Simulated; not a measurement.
# Cr3SnN (Pm-3m): reference runs

Aim: a first look at Cr3SnN with PBEsol, on the cell as given and on a disturbed one.

Program: an electronic-structure code. These are calculated values, not measurements. Logs are shortened: lines on timing, memory, paths and dates and some standing lists are left out, and cuts for length are marked.

## Step 1: Starting point

It takes space group Pm-3m (No. 221, cubic). The conventional cell has a = 3.937 Å, b = 3.937 Å, c = 3.937 Å, α = 90.00°, β = 90.00°, γ = 90.00°. Around Sn (site symmetry m-3m) lie 12 Cr at 2.78 Å. Around Cr (site symmetry 4/mmm) lie 2 N at 1.97 Å. Around N (site symmetry m-3m) lie 6 Cr at 1.97 Å.

The cell comes from a database or a generator and needn't be the stable form of this composition.

## Step 2: Single point, PBEsol, collinear spin, ferromagnetic start

input.yaml reads:

```yaml
crystal:
  lattice:
    - [3.936886, 0.0, 0.0]
    - [0.0, 3.936886, 0.0]
    - [0.0, 0.0, 3.936886]
  atoms:
    - { symbol: Sn, position: [0.0, 0.0, 0.0] }
    - { symbol: Cr, position: [0.5, 0.5, 0.0], spin: 3.0 }
    - { symbol: Cr, position: [0.0, 0.5, 0.5], spin: 3.0 }
    - { symbol: Cr, position: [0.5, 0.0, 0.5], spin: 3.0 }
    - { symbol: "N", position: [0.5, 0.5, 0.5] }
hamiltonian:
  xc: pbesol
  pseudopotentials: { kind: paw }
magnetization:
  spin_polarized: true
kpoints:
  mp_grid: { grid: [7, 7, 7] }
scf:
  occupations: { method: fermi_dirac, width: 0.05 }
output:
  forces: true
  stress: true
  eigenvalues: true
```

Potentials or basis: built-in PAW.

Command:

```
dft run input.yaml --threads 2 --pin off --max-ram 5632MiB --backend cpu --events-out ev --progress --plain --runs-dir out
```

Standard output:

```text
Warning: RAYON_NUM_THREADS=2 ignored (pool sized by the plan → 2); use --threads N
Engine: dft, aarch64-unknown-linux-gnu
Pseudopotentials: kind: paw
Pseudopotential: Sn, paw, valence charge 14, recommended cutoff 420 eV (normal), Sn.paw
Pseudopotential: Cr, paw, valence charge 14, recommended cutoff 420 eV (normal), Cr.paw
Pseudopotential: N, paw, valence charge 5, recommended cutoff 420 eV (normal), N.paw
Functional definition: PBEsol
  exchange = pbesol_x
  correlation = pbesol_c
Crystal: 5 atoms, lattice volume = 61.018 Å³
Basis set: ecut = 420 eV, 1213 PW (Γ), exchange–correlation on 54×54×54 points (8 copies of the dense FFT grid, shifted against one another)
Bands: 42, of which v1, the nominal top of the filled ones, is band 31 counted from 1 (30 counted from 0)
Symmetry: 48 space group operations
Space group: Pm-3m (ITA 221), of the structure as read, at distance tolerance 3.9e-5 Å
Magnetic group: BNS 221.92 (UNI 1594), of the structure as read, at distance tolerance 3.9e-5 Å
k-points: 20 of 343
Non-local potential: Sn, projectors of the file, l = 0: 2, l = 1: 2, l = 2: 2, l = 3: 2
Non-local potential: Cr, projectors of the file, l = 0: 3, l = 1: 2, l = 2: 3, l = 3: 1
Non-local potential: N, projectors of the file, l = 0: 2, l = 1: 2, l = 2: 1
PAW form: soft (Blöchl's): semilocal exchange-correlation on the pseudo side does not see the compensation charge
PAW frozen core: Sn, regenerated for the run's functional, and the local potential with it (the file was generated under x = pbe(κ = 0.804, μ = 0.2195149727645171), c = pbe(β = 0.06672455060314922))
PAW frozen core: Cr, regenerated for the run's functional, and the local potential with it (the file was generated under x = pbe(κ = 0.804, μ = 0.2195149727645171), c = pbe(β = 0.06672455060314922))
PAW frozen core: N, regenerated for the run's functional, and the local potential with it (the file was generated under x = pbe(κ = 0.804, μ = 0.2195149727645171), c = pbe(β = 0.06672455060314922))
PAW one-centre angular grid: Sn, 590 points (default); XC on 64 Gauss nodes
PAW one-centre angular grid: Cr, 590 points (default); XC on 64 Gauss nodes
PAW one-centre angular grid: N, 110 points (default); XC on 64 Gauss nodes
Initial density: superposition of atomic densities (chi_scale 0.1, normalization cell, long waves kept (reshape's long-wave potential 0.02 eV rms))
Starting moments: Σ|m| = 9 μB on 3 of 5 sites
Initial wavefunctions: pseudopotential atomic-orbital guess
Functional: x = pbesol(κ = 0.804, μ = 0.12345679012345678), c = pbesol(β = 0.046)
SCF iter   1: F=—  HF=-16383.607371 eV  |F-HF|=—  |Δ(HF+E_count)|=         —  Δρ=2.07e-1 (↑2.07e-1 ↓8.27e-2)  dr2=1.44e1  dr2_m=1.07e1  M=1.815 μB ∫|m|=2.099 μB  β_m=0.30  ethr=3.10e-3  ⟨swp⟩=6.1  Hψ=5643  notcnv=0  defer=1
Mixer restart at iter 1: flushing history
preconditioner: auto → Kerker (q_TF=auto, 2.728 Å⁻¹)  [metal: Δε(μ)=0.025 eV  Ē_g=12.688 eV  σ=0.050 eV  W_gap=0.12  n_scr=18 (ndim 8)  ℏωp=28.9 eV  f_vac=0.000  D(μ)=6.66/eV (n_scr^D=80)]
spin=Collinear: Kerker preconditioning applied to the charge; magnetization (m = ρ↑ − ρ↓) channel mixes plain (no charge-response kernel on spin).
SCF iter   2: F=—  HF=-16378.622120 eV  |F-HF|=—  |Δ(HF+E_count)|=    4.99e0  Δρ=1.14e-1 (↑1.14e-1 ↓6.27e-2)  dr2=3.17e0  dr2_m=4.07e0  M=2.306 μB ∫|m|=2.548 μB  β_m=0.48  ethr=3.10e-3  ⟨swp⟩=2.6  Hψ=3518  notcnv=0  defer=75
SCF iter   3: F=—  HF=-16376.764450 eV  |F-HF|=—  |Δ(HF+E_count)|=    1.86e0  Δρ=2.64e-2 (↑2.64e-2 ↓2.47e-2)  dr2=1.35e-1  dr2_m=3.19e-1  M=2.408 μB ∫|m|=2.647 μB  β_m=0.63  ethr=3.10e-3  ⟨swp⟩=2.0  Hψ=2576  notcnv=0  defer=81
[... 34 lines left out ...]
SCF iter   5: F=—  HF=-16376.894424 eV  |F-HF|=—  |Δ(HF+E_count)|=   4.09e-6  Δρ=1.45e-5 (↑1.45e-5 ↓1.12e-5)  dr2=8.25e-8  dr2_m=4.96e-8  M=-0.542 μB ∫|m|=4.072 μB  ethr=1.64e-10  ⟨swp⟩=3.0  Hψ=10095  notcnv=0
SCF iter   6: F=-16376.894424 eV  HF=-16376.894424 eV  |F-HF|=1.34e-9  |Δ(HF+E_count)|=   7.54e-8  Δρ=1.67e-6 (↑1.12e-6 ↓1.67e-6)  dr2=1.10e-9  dr2_m=6.16e-10  M=-0.545 μB ∫|m|=4.073 μB  ethr=1.64e-10  ⟨swp⟩=1.0  Hψ=8692  notcnv=0
SCF iter   7: F=-16376.894424 eV  HF=-16376.894424 eV  |F-HF|=1.31e-9  |Δ(HF+E_count)|=  1.64e-11  Δρ=1.67e-6 (↑1.11e-6 ↓1.67e-6)  dr2=1.09e-9  dr2_m=6.17e-10  M=-0.545 μB ∫|m|=4.073 μB  ethr=1.81e-12  ⟨swp⟩=1.1  Hψ=10562  notcnv=0
SCF 2 converged in 7 iterations: F = -16376.894424 eV  dr2 = 1.09e-9
iter 1 solved again at ethr=1.80e-12 eV; its pass at ethr=3.10e-3 eV (dr2=1.10e-9 eV) is discarded
SCF iter   1: F=—  HF=-16376.894424 eV  |F-HF|=—  |Δ(HF+E_count)|=         —  Δρ=1.67e-6 (↑1.11e-6 ↓1.67e-6)  dr2=1.09e-9  dr2_m=6.17e-10  M=-0.545 μB ∫|m|=4.073 μB  β_m=0.30  ethr=1.80e-12  ⟨swp⟩=2.2  Hψ=13360  notcnv=0
preconditioner: auto → Kerker (q_TF=auto, 2.728 Å⁻¹)  [metal: Δε(μ)=0.017 eV  Ē_g=11.919 eV  σ=0.050 eV  W_gap=0.09  n_scr=18 (ndim 8)  ℏωp=28.9 eV  f_vac=0.000  D(μ)=6.48/eV (n_scr^D=80)]
spin=Collinear: Kerker preconditioning applied to the charge; magnetization (m = ρ↑ − ρ↓) channel mixes plain (no charge-response kernel on spin).
SCF iter   2: F=-16376.894424 eV  HF=-16376.894424 eV  |F-HF|=7.65e-9  |Δ(HF+E_count)|=  3.27e-11  Δρ=1.65e-6 (↑1.65e-6 ↓1.30e-6)  dr2=8.84e-9  dr2_m=1.26e-10  M=-0.545 μB ∫|m|=4.073 μB  ethr=1.78e-12  ⟨swp⟩=3.9  Hψ=7261  notcnv=0
SCF 3 converged in 2 iterations: F = -16376.894424 eV  dr2 = 8.84e-9
WARN: the starting moments were not kept: 2 of 3 ended reversed and 1 kept their direction, counting a site from 0.1 of the cell's largest site moment. The largest reversed, site 1 (counted from 0, in the order of the report's site_moments_mub), started with +3.0 μB and closes at -9.0e-1 μB in its sphere. The net magnetisation is 5.4e-1 μB in size, at most 0.1 of the 9 μB that the starting moments add up to as vectors. The SCF closed on another magnetic arrangement than the starting moments describe; that does not show which of the two is lower. This SCF took its magnetisation from a saved state (the deck's checkpoint.read, a session's seed or a resume), or from the single point or search that the run made first, and not from the starting moments. Where the run's atoms have moved since that state, how it is taken is a key of its own (checkpoint.density_extrapolation: follow_atoms, where typed, takes the whole of its magnetisation to them with its atoms, but for some exceptions; the density_extrapolation keyword of a session's seed is the same key). To be rid of a resumed run's state, run its deck in a fresh run directory. To be rid of the state of a single point that the run made first, give starting moments in the input or, where a deck that gives them still makes one, type scf.lower_state_search: off. To try another start, run it without that state.
at 5 of the mixer's solves, all of them in the SCFs whose states led to this one, it left a direction of its history that read negative out of its fit and stepped the other way along it
SCF converged after 2 iterations
Stability not told: the lowest value that the SCF's own minimisation read on its close, 1.4e-1 (residual 1.3e-4), is positive but too near zero to vouch for directions that it does not look along: no lower mode is shown, and none is ruled out
Magnetization: -0.5450 μB (30.2275 up, 30.7725 down)
Absolute magnetization: 4.0766 μB (∫|ρ↑−ρ↓|, with the PAW one-centre terms)
Spin contamination: 1.2200 ħ² per cell (⟨S²⟩ above its minimum at these occupations)
Per-site moments (μB) at R_I (Å): [(0.016112998429539463, 1.1483169997853329), (-0.9019468603819397, 0.8119827374999999), (1.3315211797007254, 0.8119827374999999), (-0.9019468603819389, 0.8119827374999999), (0.016997327799798175, 0.8119827374999999)]
Free energy (F): -16376.894424 eV
Harris-Foulkes:  -16376.894424 eV  (|F-HF|=7.65e-9)
Internal energy: -16376.842696 eV  (E = F + TS)
E sigma→0 (E₀):  -16376.868560 eV
Entropy (-TS):   -0.051728 eV (-10.346 meV/atom)
Fermi energy:    17.525328 eV
--- Per-component energies (eV) ---
  E_band       = -464.430817
  E_kinetic    = 1355.617346
  E_local      = -4647.734311  (includes V_loc(G=0)·N_el)
  E_nonlocal   = 261.594948
  E_hartree    = 2188.162586
  E_xc         = -855.784743
  E_vxc        = -707.713732  (∫ρ·V_xc dr)
  E_paw        = -7697.040827  (= ΣΔE_a)
  E_vpaw       = -1102.521166  (= ΣTr[D̂ρ^β])
  E_aug_tail   = 0.001220  (compensation charges beyond the density's cutoff)
  E_ewald      = -6982.451853
  E_core_change = 0.792937  (= ΣΔE_core)
  E_smearing   = -0.051728  (= −TS)
  E_closure    = -0.000000  (closes the sum)
  Σ components = -16376.894424   (vs F -16376.894424, Δ=0.00e0)
--- Forces (eV/Å), atoms counted from 1 ---
  atom   1  Sn    -0.00000000     0.00000000     0.00000000
  atom   2  Cr     0.00000000     0.00000000     0.00000000
  atom   3  Cr     0.00000000     0.00000000     0.00000000
  atom   4  Cr     0.00000000     0.00000000     0.00000000
  atom   5  N      0.00000000     0.00000000     0.00000000
  max |Σ_I F_I| component: 3.79e-29 eV/Å
--- Stress (GPa, compression-positive) ---
       -6.311900      -0.000000       0.000000
       -0.000000      -5.916420       0.000000
        0.000000       0.000000      -5.916420
  P = ⅓ Tr σ = -6.0482 GPa (-60.482 kbar)
--- Band table (eV; the first three rows and the last of 80) ---
  k-point 0 ↑: bands = ["-54.6428", "-53.2778", "-53.2296", "-26.1731", "-26.1731", "-26.1307", "-25.0385", "-25.0385", "-24.7098", "-24.7098", "-24.6024", "-24.5672", "-3.8375", "-3.8365", "-3.8344", "-3.8184", "-3.8184", "0.5596", "7.3770", "12.7727", "12.7727", "12.7920", "14.6169", "14.8376", "14.8376", "14.9592", "15.1389", "16.9850", "17.7536", "18.0516", "18.0516", "18.3194", "18.3194", "18.3627", "18.4236", "19.2551", "19.2858", "19.2858", "19.5610", "20.8099", "24.4783", "24.5745"]
  k-point 1 ↑: bands = ["-54.6427", "-53.2754", "-53.2320", "-26.1731", "-26.1724", "-26.1295", "-25.0360", "-25.0326", "-24.7173", "-24.7160", "-24.6013", "-24.5696", "-3.8352", "-3.8333", "-3.8275", "-3.8179", "-3.8172", "0.6611", "7.5043", "12.2913", "12.6948", "12.7209", "14.4708", "14.7902", "14.8275", "14.8751", "15.2121", "16.9516", "17.1158", "17.5967", "17.9018", "17.9869", "18.7957", "19.0475", "19.0912", "19.2792", "19.3162", "19.4953", "19.5737", "20.9772", "24.5464", "24.9420"]
  k-point 2 ↑: bands = ["-54.6424", "-53.2688", "-53.2387", "-26.1729", "-26.1709", "-26.1268", "-25.0296", "-25.0183", "-24.7346", "-24.7308", "-24.5982", "-24.5759", "-3.8324", "-3.8282", "-3.8169", "-3.8145", "-3.8077", "0.9048", "7.8006", "11.5274", "12.5370", "12.5748", "13.4866", "14.5318", "14.6541", "14.9651", "15.6059", "16.6646", "17.1282", "17.3641", "17.8345", "17.8767", "18.6930", "19.0914", "19.1803", "19.2663", "19.9868", "20.2403", "20.5917", "21.0440", "24.5447", "25.5682"]
  k-point 39 ↓: bands = ["-54.3646", "-54.3623", "-53.0014", "-26.0683", "-25.9363", "-25.9165", "-25.9141", "-25.7582", "-25.7162", "-24.7468", "-24.4154", "-24.4152", "-3.8397", "-3.8361", "-3.8361", "-3.7752", "-3.7534", "2.2688", "9.4411", "10.0375", "10.0449", "10.0587", "13.9637", "14.1633", "14.1741", "16.1454", "16.1632", "16.4577", "16.4851", "16.5221", "16.6790", "17.4384", "18.1562", "18.8820", "18.9298", "19.2151", "19.9193", "20.6828", "20.8285", "20.8647", "24.8046", "25.7716"]
```

Wall time 1.9 min (2 threads of Arm Neoverse N1, shared host); peak memory 0.83 GiB.


Caveat: the result breaks the symmetry of the cell; the PAW data sets come from PBE, with cores solved anew for the run's functional, which leaves a small shift of forces and pressure; the starting moments weren't kept.

[end of part 1 of 2]
